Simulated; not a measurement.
**AlHCl2: what a guessed cell relaxes into**

Where does this trial cell of AlHCl2 go when cell and atoms are let free?

Computed with an electronic-structure code (DFT PBE, scalar-relativistic, plane waves, PAW, unless a step's input says otherwise).

## 1. The structure to begin with

It takes space group P-3m1 (No. 164, trigonal). Conventional cell: a = 3.754 Å, b = 3.754 Å, c = 6.122 Å, α = 90.00°, β = 90.00°, γ = 120.00°. Al (site symmetry -3m) is surrounded by 6 Cl at 2.70 Å and 2 H at 3.06 Å. Around H (site symmetry -3m) lie 6 Cl at 2.60 Å and 2 Al at 3.06 Å. Cl (site symmetry 3m) has 3 H at 2.60 Å and 3 Al at 2.70 Å as nearest neighbours.

Structure file:

```
Al H Cl
1.0
     3.75429    0.00000    0.00000
    -1.87715    3.25131    0.00000
     0.00000    0.00000    6.12230
Al H Cl
1 1 2
Direct
  0.00000 0.00000 0.00000
  0.00000 0.00000 0.50000
  0.66667 0.33333 0.26420
  0.33333 0.66667 0.73580
```

A structure generator made this guess: species swapped into a database cell of TiCrAs2 (P-3m1, No. 164), with Al on the Ti sites, H on the Cr sites and Cl on the As sites. The dimensions are guesses.

## 2. Probe: one point on a coarse mesh

Input file input.yaml:

```yaml
crystal:
  lattice:
    - [3.75429427, 0.0, 0.0]
    - [-1.87714713, 3.25131421, 0.0]
    - [0.0, 0.0, 6.12229888]
  atoms:
    - { symbol: Al, position: [0.0, 0.0, 0.0] }
    - { symbol: H, position: [0.0, 0.0, 0.5] }
    - { symbol: Cl, position: [0.66666667, 0.33333333, 0.2642] }
    - { symbol: Cl, position: [0.33333333, 0.66666667, 0.7358] }
basis:
  ecutwfc: 420
kpoints:
  mp_grid: { grid: [6, 6, 4] }
hamiltonian:
  xc: pbe
scf:
  occupations: { method: gaussian, width: 0.1 }
  lower_state_search: "off"
output:
  forces: true
  stress: true
  eigenvalues: true
```

Command:

```console
$ dft run input.yaml --threads 1 --pin off --max-ram 2560MiB --backend cpu --events-out ev --progress --plain --runs-dir out
```

The program printed, cut to the lines that bear on the results:

```text
Warning: RAYON_NUM_THREADS=1 ignored (pool sized by the plan → 1); use --threads N
[...]
Pseudopotentials: kind: paw
Pseudopotential: Al, paw, valence charge 3, recommended cutoff 420 eV (normal), Al.paw
Pseudopotential: H, paw, valence charge 1, recommended cutoff 420 eV (normal), H.paw
Pseudopotential: Cl, paw, valence charge 7, recommended cutoff 420 eV (normal), Cl.paw
Functional definition: PBE
[...]
Crystal: 4 atoms, lattice volume = 74.731 Å³
Basis set: ecut = 420 eV, 1461 PW (Γ), exchange–correlation on 54×54×90 points (8 copies of the dense FFT grid, shifted against one another)
Bands: 13, of which v1, the nominal top of the filled ones, is band 9 counted from 1 (8 counted from 0)
Symmetry: 12 space group operations
Space group: P-3m1 (ITA 164), of the structure as read, at distance tolerance 4.2e-5 Å
k-points: 24 of 144
[...]
SCF iter   1: F=—  HF=-2711.902816 eV  |F-HF|=—  |Δ(HF+E_count)|=         —  Δρ=2.26e-3  dr2=4.22e-3  ethr=1.77e-3  ⟨swp⟩=6.4  Hψ=1994  notcnv=0
[...]
SCF iter   7: F=-2711.902169 eV  HF=-2711.902169 eV  |F-HF|=2.55e-9  |Δ(HF+E_count)|=   6.15e-8  Δρ=2.33e-6  dr2=4.65e-9  ethr=5.56e-10  ⟨swp⟩=4.0  Hψ=1019  notcnv=0
[...]
SCF converged after 7 iterations
Free energy (F): -2711.902169 eV
[...]
E sigma→0 (E₀):  -2711.890252 eV
Entropy (-TS):   -0.023834 eV (-5.959 meV/atom)
Fermi energy:    4.515068 eV
[...]
--- Forces (eV/Å), atoms counted from 1 ---
  atom   1  Al    -0.00000000    -0.00000000     0.00000000
  atom   2  H     -0.00000000    -0.00000000     0.00000000
  atom   3  Cl     0.00000000    -0.00000000    -1.03551638
  atom   4  Cl    -0.00000000     0.00000000     1.03551638
[...]
--- Stress (GPa, compression-positive) ---
       -3.856468      -0.000000       0.000000
       -0.000000      -3.856468      -0.000000
        0.000000      -0.000000      -5.367642
  P = ⅓ Tr σ = -4.3602 GPa (-43.602 kbar)
--- Band table (eV; the first three rows and the last of 24) ---
  k-point 0: bands = ["-12.3336", "-11.7334", "-2.7184", "0.6798", "0.6798", "0.8959", "0.9037", "0.9037", "2.2962", "6.4304", "6.8090", "9.0378", "9.0378"]
[...]
```

It took 2.8 s on 1 thread of Intel Xeon at 2.70GHz, shared host; peak memory 0.34 GiB.

From the probe: pressure -4.4 GPa, largest force 1.04 eV/Å, gap on this mesh none (metal). A cheap, loose relaxation comes first.

## 3. Coarse relaxation

Edit input.yaml of step 2 so:

```diff
@@ -23 +23,6 @@
   eigenvalues: true
+relax:
+  adjacent_minimum: "off"
+  f_tol: 0.04
+  max_steps: 70
+  cell: { stress_tol: 0.4 }
```

Command:

```console
$ dft run input.yaml --threads 1 --pin off --max-ram 2560MiB --backend cpu --events-out ev --progress --plain --runs-dir out
```

The program printed:

```text
Warning: RAYON_NUM_THREADS=1 ignored (pool sized by the plan → 1); use --threads N
Engine: dft, x86_64-unknown-linux-gnu
[... 5 set-up lines as earlier in the session ...]
  parameter kappa = 0.804
  parameter beta = 0.06672455060314922
  exchange = pbe_x(kappa = kappa, mu = beta*pi^2/3)
  correlation = pbe_c(beta = beta)
Crystal: 4 atoms, lattice volume = 74.731 Å³
Basis set: ecut = 420 eV, 1461 PW (Γ), exchange–correlation on 54×54×90 points (8 copies of the dense FFT grid, shifted against one another)
Bands: 13, of which v1, the nominal top of the filled ones, is band 9 counted from 1 (8 counted from 0)
[... 2 set-up lines as earlier in the session ...]
k-points: 24 of 144
Non-local potential: Al, projectors of the file, l = 0: 2, l = 1: 2, l = 2: 1
Non-local potential: H, projectors of the file, l = 0: 2, l = 1: 1
Non-local potential: Cl, projectors of the file, l = 0: 2, l = 1: 2, l = 2: 2
PAW form: soft (Blöchl's): semilocal exchange-correlation on the pseudo side does not see the compensation charge
PAW one-centre angular grid: Al, 110 points (default); XC on 64 Gauss nodes
PAW one-centre angular grid: H, 110 points (default); XC on 64 Gauss nodes
PAW one-centre angular grid: Cl, 110 points (default); XC on 64 Gauss nodes
Initial density: superposition of atomic densities (neutral atoms: chi_scale 0, normalization atom), corrected by the library's trained network
Initial wavefunctions: pseudopotential atomic-orbital guess
Functional: x = pbe(κ = 0.804, μ = 0.2195149727645171), c = pbe(β = 0.06672455060314922)
SCF iter   1: F=—  HF=-2711.902816 eV  |F-HF|=—  |Δ(HF+E_count)|=         —  Δρ=2.26e-3  dr2=4.22e-3  ethr=1.77e-3  ⟨swp⟩=6.4  Hψ=1994  notcnv=0
preconditioner: auto → Kerker (q_TF=auto, 2.152 Å⁻¹)  [metal: Δε(μ)=0.040 eV  Ē_g=9.976 eV  σ=0.100 eV  W_gap=0.22  n_scr=10 (ndim 8)  ℏωp=18.2 eV  f_vac=0.000  D(μ)=4.79/eV (n_scr^D=42)]
SCF iter   2: F=—  HF=-2711.902237 eV  |F-HF|=—  |Δ(HF+E_count)|=   5.79e-4  Δρ=1.42e-3  dr2=1.96e-3  ethr=2.34e-5  ⟨swp⟩=1.6  Hψ=528  notcnv=0
SCF iter   3: F=—  HF=-2711.902172 eV  |F-HF|=—  |Δ(HF+E_count)|=   6.46e-5  Δρ=3.64e-4  dr2=1.40e-4  ethr=1.09e-5  ⟨swp⟩=2.0  Hψ=531  notcnv=0
SCF iter   4: F=—  HF=-2711.902159 eV  |F-HF|=—  |Δ(HF+E_count)|=   1.31e-5  Δρ=1.81e-4  dr2=2.84e-5  ethr=7.77e-7  ⟨swp⟩=1.3  Hψ=365  notcnv=0
SCF iter   5: F=—  HF=-2711.902168 eV  |F-HF|=—  |Δ(HF+E_count)|=   8.80e-6  Δρ=5.27e-5  dr2=1.79e-6  ethr=1.58e-7  ⟨swp⟩=2.2  Hψ=516  notcnv=0
SCF iter   6: F=—  HF=-2711.902169 eV  |F-HF|=—  |Δ(HF+E_count)|=   6.63e-7  Δρ=1.43e-5  dr2=1.29e-7  ethr=9.96e-9  ⟨swp⟩=2.1  Hψ=476  notcnv=0
SCF iter   7: F=-2711.902169 eV  HF=-2711.902169 eV  |F-HF|=2.53e-9  |Δ(HF+E_count)|=   6.15e-8  Δρ=2.33e-6  dr2=4.69e-9  ethr=5.56e-10  ⟨swp⟩=4.0  Hψ=1018  notcnv=0
SCF 1 converged in 7 iterations: F = -2711.902169 eV  dr2 = 4.69e-9
relax step   1: F+E_penalty+E_count = -2711.90216889 eV  Δ(F+E_penalty+E_count) = +0.000e0 eV  max|allowed force component| = 1.036e0 eV/Å  Δτ_max = 0.0000 Å  P = -4.360 GPa  Ω = 74.731 Å³  (7 SCF iters, dr2 threshold 1.00e-7 eV, accepted)
Crystal: 4 atoms, lattice volume = 72.499 Å³
Basis set: ecut = 420 eV, 1389 PW (Γ), exchange–correlation on 54×54×90 points (8 copies of the dense FFT grid, shifted against one another)
Initial density: handed on by an earlier stage of this run
Initial wavefunctions: those handed on with the density
SCF iter   1: F=—  HF=-2712.676951 eV  |F-HF|=—  |Δ(HF+E_count)|=         —  Δρ=3.72e-2  dr2=2.29e0  ethr=3.10e-3  ⟨swp⟩=5.9  Hψ=1827  notcnv=0
preconditioner: auto → none  [insulator: Δε(μ)=0.437 eV  Ē_g=10.809 eV  σ=0.100 eV  W_gap=1.00  n_scr=10 (ndim 8)  ℏωp=18.5 eV  f_vac=0.003  D(μ)=0.01/eV (n_scr^D=0)  ε∞_Penn≈3.9]
SCF iter   2: F=—  HF=-2712.493008 eV  |F-HF|=—  |Δ(HF+E_count)|=   1.84e-1  Δρ=3.50e-2  dr2=2.76e0  ethr=3.10e-3  ⟨swp⟩=2.5  Hψ=685  notcnv=0
SCF iter   3: F=—  HF=-2712.331167 eV  |F-HF|=—  |Δ(HF+E_count)|=   1.62e-1  Δρ=1.31e-2  dr2=2.46e-1  ethr=3.10e-3  ⟨swp⟩=2.2  Hψ=583  notcnv=0
SCF iter   4: F=—  HF=-2712.338525 eV  |F-HF|=—  |Δ(HF+E_count)|=   7.36e-3  Δρ=1.61e-2  dr2=4.78e-1  ethr=1.37e-3  ⟨swp⟩=2.0  Hψ=391  notcnv=0
SCF iter   5: F=—  HF=-2712.311552 eV  |F-HF|=—  |Δ(HF+E_count)|=   2.70e-2  Δρ=6.56e-3  dr2=7.70e-2  ethr=1.37e-3  ⟨swp⟩=1.0  Hψ=472  notcnv=0
SCF iter   6: F=—  HF=-2712.305562 eV  |F-HF|=—  |Δ(HF+E_count)|=   5.99e-3  Δρ=4.14e-4  dr2=1.61e-4  ethr=4.28e-4  ⟨swp⟩=1.0  Hψ=312  notcnv=0
SCF iter   7: F=—  HF=-2712.305678 eV  |F-HF|=—  |Δ(HF+E_count)|=   1.16e-4  Δρ=9.39e-4  dr2=1.57e-3  ethr=8.96e-7  ⟨swp⟩=2.8  Hψ=484  notcnv=0
SCF iter   8: F=—  HF=-2712.305547 eV  |F-HF|=—  |Δ(HF+E_count)|=   1.31e-4  Δρ=2.16e-4  dr2=8.50e-5  ethr=8.96e-7  ⟨swp⟩=2.3  Hψ=415  notcnv=0
SCF iter   9: F=—  HF=-2712.305540 eV  |F-HF|=—  |Δ(HF+E_count)|=   6.91e-6  Δρ=6.62e-5  dr2=7.82e-6  ethr=4.72e-7  ⟨swp⟩=1.0  Hψ=312  notcnv=0
SCF iter  10: F=-2712.305540 eV  HF=-2712.305540 eV  |F-HF|=7.56e-8  |Δ(HF+E_count)|=   6.23e-7  Δρ=8.51e-6  dr2=1.01e-7  ethr=2.22e-9  ⟨swp⟩=3.2  Hψ=1161  notcnv=0
SCF 2 converged in 10 iterations: F = -2712.305540 eV  dr2 = 1.01e-7
relax step   2: F+E_penalty+E_count = -2712.30553956 eV  Δ(F+E_penalty+E_count) = -4.034e-1 eV  max|allowed force component| = 6.139e-1 eV/Å  Δτ_max = 0.1949 Å  P = -3.120 GPa  Ω = 72.499 Å³  energy of the carried Pulay correction = +4.088e-4 eV  (10 SCF iters, dr2 threshold 4.00e-7 eV, accepted)
Crystal: 4 atoms, lattice volume = 67.206 Å³
Basis set: ecut = 420 eV, 1315 PW (Γ), exchange–correlation on 54×54×90 points (8 copies of the dense FFT grid, shifted against one another)
SCF iter   1: F=—  HF=-2712.571911 eV  |F-HF|=—  |Δ(HF+E_count)|=         —  Δρ=2.90e-2  dr2=1.30e0  ethr=3.10e-3  ⟨swp⟩=6.0  Hψ=2018  notcnv=0
preconditioner: auto → none  [insulator: Δε(μ)=0.438 eV  Ē_g=11.769 eV  σ=0.100 eV  W_gap=1.00  n_scr=10 (ndim 8)  ℏωp=19.2 eV  f_vac=0.007  D(μ)=0.00/eV (n_scr^D=0)  ε∞_Penn≈3.7]
SCF iter   2: F=—  HF=-2712.442036 eV  |F-HF|=—  |Δ(HF+E_count)|=   1.30e-1  Δρ=2.65e-2  dr2=1.46e0  ethr=3.10e-3  ⟨swp⟩=2.2  Hψ=659  notcnv=0
SCF iter   3: F=—  HF=-2712.336355 eV  |F-HF|=—  |Δ(HF+E_count)|=   1.06e-1  Δρ=1.04e-2  dr2=1.57e-1  ethr=3.10e-3  ⟨swp⟩=2.1  Hψ=583  notcnv=0
SCF iter   4: F=—  HF=-2712.321021 eV  |F-HF|=—  |Δ(HF+E_count)|=   1.53e-2  Δρ=7.21e-3  dr2=8.70e-2  ethr=8.71e-4  ⟨swp⟩=2.0  Hψ=416  notcnv=0
SCF iter   5: F=—  HF=-2712.315487 eV  |F-HF|=—  |Δ(HF+E_count)|=   5.53e-3  Δρ=3.88e-3  dr2=2.63e-2  ethr=4.83e-4  ⟨swp⟩=1.0  Hψ=464  notcnv=0
SCF iter   6: F=—  HF=-2712.312847 eV  |F-HF|=—  |Δ(HF+E_count)|=   2.64e-3  Δρ=7.62e-4  dr2=1.07e-3  ethr=1.46e-4  ⟨swp⟩=1.0  Hψ=312  notcnv=0
SCF iter   7: F=—  HF=-2712.312733 eV  |F-HF|=—  |Δ(HF+E_count)|=   1.14e-4  Δρ=2.97e-4  dr2=1.61e-4  ethr=5.97e-6  ⟨swp⟩=1.0  Hψ=312  notcnv=0
SCF iter   8: F=—  HF=-2712.312717 eV  |F-HF|=—  |Δ(HF+E_count)|=   1.63e-5  Δρ=6.05e-5  dr2=5.96e-6  ethr=8.93e-7  ⟨swp⟩=1.0  Hψ=312  notcnv=0
SCF iter   9: F=-2712.312716 eV  HF=-2712.312716 eV  |F-HF|=2.27e-7  |Δ(HF+E_count)|=   7.45e-7  Δρ=1.26e-5  dr2=2.79e-7  ethr=2.22e-9  ⟨swp⟩=4.0  Hψ=1327  notcnv=0
SCF 3 converged in 9 iterations: F = -2712.312716 eV  dr2 = 2.79e-7
relax step   3: F+E_penalty+E_count = -2712.31271607 eV  Δ(F+E_penalty+E_count) = -7.177e-3 eV  max|allowed force component| = 8.747e-1 eV/Å  Δτ_max = 0.1946 Å  P = +3.382 GPa  Ω = 67.206 Å³  energy of the carried Pulay correction = +1.430e-3 eV  (9 SCF iters, dr2 threshold 4.00e-7 eV, accepted)
[... from here on, the SCF cycles and remarks between the steps are left out ...]
relax step   4: F+E_penalty+E_count = -2712.42217048 eV  Δ(F+E_penalty+E_count) = -1.095e-1 eV  max|allowed force component| = 1.634e-3 eV/Å  Δτ_max = 0.1085 Å  P = -0.124 GPa  Ω = 68.297 Å³  energy of the carried Pulay correction = +1.213e-3 eV  (7 SCF iters, dr2 threshold 4.00e-7 eV, accepted)
relax step   5: F+E_penalty+E_count = -2712.44315160 eV  Δ(F+E_penalty+E_count) = -2.098e-2 eV  max|allowed force component| = 8.072e-2 eV/Å  Δτ_max = 0.0171 Å  P = -0.076 GPa  Ω = 67.440 Å³  energy of the carried Pulay correction = +1.383e-3 eV  (6 SCF iters, dr2 threshold 4.00e-7 eV, accepted)
relax step   6: F+E_penalty+E_count = -2712.49803777 eV  Δ(F+E_penalty+E_count) = -5.489e-2 eV  max|allowed force component| = 1.760e-1 eV/Å  Δτ_max = 0.0097 Å  P = -0.086 GPa  Ω = 66.637 Å³  energy of the carried Pulay correction = +1.544e-3 eV  (6 SCF iters, dr2 threshold 4.00e-7 eV, accepted)
relax step   7: F+E_penalty+E_count = -2712.68716126 eV  Δ(F+E_penalty+E_count) = -1.891e-1 eV  max|allowed force component| = 2.254e-1 eV/Å  Δτ_max = 0.0161 Å  P = +0.119 GPa  Ω = 66.027 Å³  energy of the carried Pulay correction = +1.668e-3 eV  (7 SCF iters, dr2 threshold 4.00e-7 eV, accepted)
relax step   8: F+E_penalty+E_count = -2712.96695453 eV  Δ(F+E_penalty+E_count) = -2.798e-1 eV  max|allowed force component| = 1.814e-1 eV/Å  Δτ_max = 0.0023 Å  P = +0.658 GPa  Ω = 64.472 Å³  energy of the carried Pulay correction = +1.987e-3 eV  (6 SCF iters, dr2 threshold 4.00e-7 eV, accepted)
relax step   9: F+E_penalty+E_count = -2713.32703477 eV  Δ(F+E_penalty+E_count) = -3.601e-1 eV  max|allowed force component| = 3.169e-2 eV/Å  Δτ_max = 0.0139 Å  P = +1.129 GPa  Ω = 63.038 Å³  energy of the carried Pulay correction = +2.289e-3 eV  (6 SCF iters, dr2 threshold 4.00e-7 eV, accepted)
relax step  10: F+E_penalty+E_count = -2713.69909047 eV  Δ(F+E_penalty+E_count) = -3.721e-1 eV  max|allowed force component| = 6.067e-2 eV/Å  Δτ_max = 0.0086 Å  P = +1.610 GPa  Ω = 61.303 Å³  energy of the carried Pulay correction = +2.662e-3 eV  (6 SCF iters, dr2 threshold 4.00e-7 eV, accepted)
relax step  11: F+E_penalty+E_count = -2714.03804773 eV  Δ(F+E_penalty+E_count) = -3.390e-1 eV  max|allowed force component| = 4.730e-2 eV/Å  Δτ_max = 0.0031 Å  P = +2.388 GPa  Ω = 59.296 Å³  energy of the carried Pulay correction = +3.106e-3 eV  (6 SCF iters, dr2 threshold 4.00e-7 eV, accepted)
relax step  12: F+E_penalty+E_count = -2714.28132933 eV  Δ(F+E_penalty+E_count) = -2.433e-1 eV  max|allowed force component| = 3.637e-2 eV/Å  Δτ_max = 0.0035 Å  P = +2.974 GPa  Ω = 57.727 Å³  energy of the carried Pulay correction = +3.463e-3 eV  (6 SCF iters, dr2 threshold 4.00e-7 eV, accepted)
relax step  13: F+E_penalty+E_count = -2714.33709276 eV  Δ(F+E_penalty+E_count) = -5.576e-2 eV  max|allowed force component| = 9.997e-2 eV/Å  Δτ_max = 0.0515 Å  P = -0.547 GPa  Ω = 60.461 Å³  energy of the carried Pulay correction = +2.847e-3 eV  (6 SCF iters, dr2 threshold 4.00e-7 eV, accepted)
relax step  14: F+E_penalty+E_count = -2714.34042698 eV  Δ(F+E_penalty+E_count) = -3.334e-3 eV  max|allowed force component| = 2.876e-2 eV/Å  Δτ_max = 0.0521 Å  P = -0.104 GPa  Ω = 60.402 Å³  energy of the carried Pulay correction = +2.860e-3 eV  (6 SCF iters, dr2 threshold 4.00e-7 eV, accepted)
Basis set: ecut = 420 eV, 1169 PW (Γ), exchange–correlation on 60×60×48 points (8 copies of the dense FFT grid, shifted against one another)
Initial wavefunctions: pseudopotential atomic-orbital guess (no wavefunctions were taken with the density)
iter 1 solved again at ethr=5.00e-7 eV; its pass at ethr=3.10e-3 eV (dr2=9.00e-5 eV) is discarded
SCF iter   1: F=—  HF=-2714.357695 eV  |F-HF|=—  |Δ(HF+E_count)|=         —  Δρ=9.58e-4  dr2=6.32e-5  ethr=5.00e-7  ⟨swp⟩=2.5  Hψ=2696  notcnv=0
preconditioner: auto → none  [insulator: Δε(μ)=0.891 eV  Ē_g=11.191 eV  σ=0.100 eV  W_gap=1.00  n_scr=8 (ndim 8)  ℏωp=20.3 eV  f_vac=0.000  D(μ)=0.00/eV (n_scr^D=0)  ε∞_Penn≈4.3]
SCF iter   2: F=—  HF=-2714.358455 eV  |F-HF|=—  |Δ(HF+E_count)|=   7.60e-4  Δρ=4.83e-4  dr2=1.45e-5  ethr=3.51e-7  ⟨swp⟩=2.3  Hψ=440  notcnv=0
SCF iter   3: F=—  HF=-2714.358758 eV  |F-HF|=—  |Δ(HF+E_count)|=   3.02e-4  Δρ=2.29e-5  dr2=3.76e-8  ethr=8.08e-8  ⟨swp⟩=2.0  Hψ=474  notcnv=0
SCF iter   4: F=—  HF=-2714.358762 eV  |F-HF|=—  |Δ(HF+E_count)|=   4.48e-6  Δρ=2.28e-6  dr2=1.91e-9  ethr=2.09e-10  ⟨swp⟩=2.0  Hψ=528  notcnv=0
iter 5 did not close the SCF: its close was put off for the readings that it lacked (scf_convergence_deferred on its scf_iter line)
SCF iter   5: F=-2714.358762 eV  HF=-2714.358762 eV  |F-HF|=2.47e-10  |Δ(HF+E_count)|=   2.84e-9  Δρ=6.65e-7  dr2=1.69e-10  ethr=1.06e-11  ⟨swp⟩=2.0  Hψ=480  notcnv=0
SCF iter   6: F=-2714.358762 eV  HF=-2714.358762 eV  |F-HF|=5.91e-12  |Δ(HF+E_count)|=  3.03e-10  Δρ=9.31e-8  dr2=2.50e-12  ethr=1.00e-12  ⟨swp⟩=1.8  Hψ=937  notcnv=0
SCF 15 converged in 6 iterations: F = -2714.358762 eV  dr2 = 2.50e-12
relax step  15: F+E_penalty+E_count = -2714.35876206 eV  Δ(F+E_penalty+E_count) = -1.834e-2 eV  max|allowed force component| = 2.915e-2 eV/Å  Δτ_max = 0.0000 Å  P = +0.153 GPa  Ω = 60.402 Å³  stress off target by 2.32e-1 GPa  SCF on the basis re-selected at this cell (its energy is not comparable with the rows above)  (6 SCF iters)
basis re-selected at this cell: Δ(F+E_penalty+E_count) = -1.834e-2 eV, ΔP = +0.258 GPa vs the last step (what re-selecting the basis moved, of the pressure what is left beyond the Pulay correction that the steps carried, after the strain that the cell walked since its last selection, with what the two solves' SCF thresholds leave and, on support functions, any second-order correction that the steps lacked; it is no measure of the basis error at this ecutwfc). The dense FFT grid was sized anew with the basis: this SCF ran on 30×30×24 points, the steps before it on 27×27×45, so part of this shift can come from that change (see relax.cell in the input reference). This SCF's stress stands 2.32e-1 GPa from its target on what of the cell is left free (relax.cell.stress_tol is 4.00e-1 GPa) and its largest allowed force component is 2.91e-2 eV/Å (relax.f_tol is 4.00e-2 eV/Å): within both
SCF converged after 6 iterations
Free energy (F): -2714.358762 eV
Harris-Foulkes:  -2714.358762 eV  (|F-HF|=5.91e-12)
Internal energy: -2714.358762 eV  (E = F + TS)
E sigma→0 (E₀):  -2714.358762 eV
Fermi energy:    5.241460 eV
--- Per-component energies (eV) ---
  E_band       = -10.923595
  E_kinetic    = 360.041398
  E_local      = -421.457227  (includes V_loc(G=0)·N_el)
  E_nonlocal   = 67.155858
  E_hartree    = 132.703366
  E_xc         = -263.087603
  E_vxc        = -285.035658  (∫ρ·V_xc dr)
  E_paw        = -1785.425636  (= ΣΔE_a)
  E_vpaw       = 2.966398  (= ΣTr[D̂ρ^β])
  E_aug_tail   = -0.001113  (compensation charges beyond the density's cutoff)
  E_ewald      = -804.287805
  E_smearing   = -0.000000  (= −TS)
  E_closure    = 0.000000  (closes the sum)
  Σ components = -2714.358762   (vs F -2714.358762, Δ=0.00e0)
--- Forces (eV/Å), atoms counted from 1 ---
  atom   1  Al     0.00000000    -0.00000000     0.00000000
  atom   2  H      0.00000000     0.00000000     0.00000000
  atom   3  Cl     0.00000000    -0.00000000     0.02914833
  atom   4  Cl    -0.00000000     0.00000000    -0.02914833
  max |Σ_I F_I| component: 3.47e-18 eV/Å
--- Stress (GPa, compression-positive) ---
        0.114280       0.000000       0.000000
        0.000000       0.114280      -0.000000
        0.000000      -0.000000       0.231634
  P = ⅓ Tr σ = 0.1534 GPa (1.534 kbar)
--- Band table (eV; the first three rows and the last of 24) ---
  k-point 0: bands = ["-10.7467", "-8.4113", "0.0503", "1.0006", "1.0006", "2.3722", "2.3722", "2.4899", "4.4223", "9.7602", "10.4926", "10.4926", "11.0162"]
  k-point 1: bands = ["-10.4441", "-8.5706", "0.2388", "1.2841", "1.2841", "1.8208", "2.4620", "2.4620", "3.7498", "7.3936", "9.8935", "9.8935", "12.9423"]
  k-point 2: bands = ["-10.0105", "-8.8693", "0.1848", "1.6608", "1.6608", "1.7531", "2.4804", "2.4804", "3.2441", "5.6818", "9.4981", "9.4981", "11.2403"]
  k-point 23: bands = ["-9.3020", "-9.3020", "-0.5854", "-0.0149", "0.2148", "0.2148", "3.8637", "3.8637", "4.6865", "6.9320", "10.8190", "10.8190", "14.9886"]
--- Relaxed structure (14 steps of the walk, 14 accepted, 1 SCFs on fresh bases) ---
  F+E_penalty+E_count = -2714.35876206 eV   max|allowed force component| = 2.915e-2 eV/Å   (the final SCF, on the basis selected at the relaxed cell)
  cell:  # Å, volume = 60.4020 Å³
    - [4.44995867899068, -3.4216615392178885e-9, -1.0013479092103185e-33]
    - [-2.2249793365320945, 3.8537772635078023, -3.191089383374351e-33]
    - [-1.632943707461618e-33, -6.951674640336606e-33, 3.5221598001778727]
  atoms:
    - { symbol: Al, position: [-8.845516545804008e-35, 1.0646951452147026e-33, -1.3177747429038154e-82] }
    - { symbol: H, position: [-8.236370170249167e-34, -4.174246694017432e-34, 0.49999999999999994] }
    - { symbol: Cl, position: [0.6666666666666665, 0.33333333333333326, 0.19975649274812718] }
    - { symbol: Cl, position: [0.3333333333333333, 0.6666666666666666, 0.8002435072518725] }
```

It took 34 s on 1 thread of Intel Xeon at 2.70GHz, shared host; peak memory 0.37 GiB.

Relaxation path:

| step | E - E(step 1) (eV/cell) | largest force component (eV/Å) | pressure (GPa) | volume (Å³) |
| --- | --- | --- | --- | --- |
| 1 | 0.0000 | 1.0355 | -4.36 | 74.73 |
| 2 | -0.4034 | 0.6139 | -3.12 | 72.50 |
| 3 | -0.4105 | 0.8747 | 3.38 | 67.21 |
| 4 | -0.5200 | 0.0016 | -0.12 | 68.30 |
| 5 | -0.5410 | 0.0807 | -0.08 | 67.44 |
| 6 | -0.5959 | 0.1760 | -0.09 | 66.64 |
| 7 | -0.7850 | 0.2254 | 0.12 | 66.03 |
| 8 | -1.0648 | 0.1814 | 0.66 | 64.47 |
| 9 | -1.4249 | 0.0317 | 1.13 | 63.04 |
| 10 | -1.7969 | 0.0607 | 1.61 | 61.30 |
| 11 | -2.1359 | 0.0473 | 2.39 | 59.30 |
| 12 | -2.3792 | 0.0364 | 2.97 | 57.73 |
| 13 | -2.4349 | 0.1000 | -0.55 | 60.46 |
| 14 | -2.4383 | 0.0288 | -0.10 | 60.40 |
| 15 | -2.4566 | 0.0291 | 0.15 | 60.40 |

Step 1 is the start. Step 15 repeats the geometry before it on a plane-wave basis chosen anew for that cell, so its energy need not be comparable with the rows above.

|  | before | after | change |
| --- | --- | --- | --- |
| a (Å) | 3.754 | 4.450 | +18.5 % |
| b (Å) | 3.754 | 4.450 | +18.5 % |
| c (Å) | 6.122 | 3.522 | -42.5 % |
| volume (Å³/atom) | 18.68 | 15.10 | -19.2 % |
| shortest distance (Å) | 2.604 | 1.761 | -32.4 % |
| space group (0.01 Å) | P-3m1 | P-3m1 | same |

The run keeps the 12 symmetry operations of the start, so it could not have lowered the symmetry.

(Part 1 of 2 ends here.)
